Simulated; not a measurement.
An input for the program (ScGe2):

Contents of input.yaml:

```yaml
crystal:
  lattice:
    - [1.9289328896, -7.5461424726, 0.0]
    - [1.9289328896, 7.5461424726, 0.0]
    - [0.0, 0.0, 3.79181724]
  atoms:
    - { symbol: Ge, position: [0.74787778, 0.25212222, 0.75] }
    - { symbol: Ge, position: [0.25212222, 0.74787778, 0.25] }
    - { symbol: Ge, position: [0.44456302, 0.55543698, 0.75] }
    - { symbol: Ge, position: [0.55543698, 0.44456302, 0.25] }
    - { symbol: Sc, position: [0.1031463, 0.8968537, 0.75] }
    - { symbol: Sc, position: [0.8968537, 0.1031463, 0.25] }
hamiltonian:
  xc:
    exchange: r2scan
    correlation: r2scan
    exx: { coeff: inverse_dielectric }
  pseudopotentials: { kind: paw }
kpoints:
  mp_grid: { grid: [4, 4, 4] }
scf:
  occupations: { method: fermi_dirac, width: 0.05 }
output:
  forces: true
  stress: true
  eigenvalues: true
```

Potentials or basis: built-in PAW.

Launch:

```bash
$ dft run input.yaml --threads 2 --pin off --max-ram 5632MiB --backend cpu --events-out ev --progress --plain --runs-dir out
```

What does the program do with it?

The run stopped without a result. It printed:

Output:

```text
Warning: output.stress: scf.convergence.dr2_threshold = 1e-7 eV (the SCF's general default) is looser than the 6e-10 eV advised for a printed stress (1e-10 eV for each atom of the cell: 6). What an SCF threshold leaves in a stress goes as its square root, and in the free energy as the threshold itself, and one threshold admits the most on a small cell: of the crystals measured, under no hybrid functional and no lock of the moments, on runs that ended without the residual-converged pass, on stresses that held no estimate of that error, the worst erred by over 100 MPa in a component at 1e-7 eV an atom and by under 5 at 1e-10. Set scf.convergence.dr2_threshold to 6e-10 eV or tighter. The threshold is an SCF's pass mark: one that does not reach it within its budget of iterations ends unconverged, or closes short of it on a stop that the run arms, and scf.convergence.dr2_threshold's page says what that costs each kind of run
Warning: output.stress: scf.exx.energy_threshold = 1e-6 eV is looser than the 6e-8 eV advised for a stress under a hybrid functional (1e-8 eV for each atom of the cell: 6). Every SCF of the exchange loop can meet its threshold on dr2 while the loop round them stops early: no threshold on dr2 bounds what that leaves in the stress. Set scf.exx.energy_threshold to 6e-8 eV or tighter. The threshold is the loop's pass mark: a loop that does not reach it within its budget of cycles ends unconverged, and scf.exx.energy_threshold's page has the law
Error: inconsistent input (hamiltonian.xc.exx): inverse_dielectric: the cell's Ge atoms are not all equivalent, so it may hold a defect, which takes its host's fraction: type that crystal under crystal.host (beside crystal.checkpoint the word checkpoint takes a saved host) or, if the cell holds no defect, crystal.host: (host) for its own fraction
```

Run time: the r2SCAN-EpsX single point behind this (6 atoms in its input) lasted 1.8 s of wall time on 2 threads of Arm Neoverse N1, with a peak memory of 0.18 GiB. The machine was shared, so the time is rough. The program was a development build.
